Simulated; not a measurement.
# Zr³⁺ in [Kr] 4d1: an all-electron calculation

What are the levels of the zirconium ion Zr3+, how large are its shells, and how does its energy divide?

The numbers are computed with a radial shooting solver on a logarithmic mesh, Libxc functionals (scalar-relativistic Kohn-Sham, BLYP, spin-polarised, spherical densities, finite nucleus; open shells are filled with parallel spins first), except any that are marked as measured or tabulated.

**1. What is computed**

- element: zirconium (Z = 40)
- charge: +3
- electrons: 37
- configuration: [Kr] 4d1
- nuclear rms radius: 4.2694 fm

Outer shells as boxes (Hund's rule):

Zr³⁺
```
[Kr] core
4d [↑ ][  ][  ][  ][  ]
```

**2. The run**

Settings of this run:

```text
Z 40
configuration [Kr] 4d1
relativity scalar-relativistic
functional b88,lyp
spin polarised
nucleus finite rms 4.2694 fm
c 137.035999084
```

Command:

```console
$ python run_ks.py task.json out
```

This one command runs every case of the session in turn.

What does the calculation give?

As calculated:

```
                        quantity                   value
                    total energy     -3597.43943 hartree
exchange-correlation share of it                  3.16 %
                            −T/E                  1.0283
          highest occupied level       4d up, -28.481 eV
    most extended occupied level  4d up, <r> = 1.84 bohr
 radius at density 0.001 e/bohr³               3.25 bohr
    maxima of the radial density                       3
         ionisation energy, NIST        34.418 (exp.) eV
```

What this shows: 4 principal shells are occupied and 3 maxima appear in the radial density; where shells overlap, one shows as a shoulder or not at all. Relativity lifts −T/E to 1.028. The top level binds by 28.481 eV, 83 % of the NIST ionisation energy of 34.418 eV; the potential of a semilocal functional falls off too fast, so its top eigenvalue is too shallow. Open shells are spherical and high-spin; term and fine-structure splittings are not resolved.

**Sources of the measured values.**

From NIST: ionisation energy of Zr³⁺ 34.4184 eV.

The run behind this needed 0.26 s (wall time) on one thread (processor not recorded).
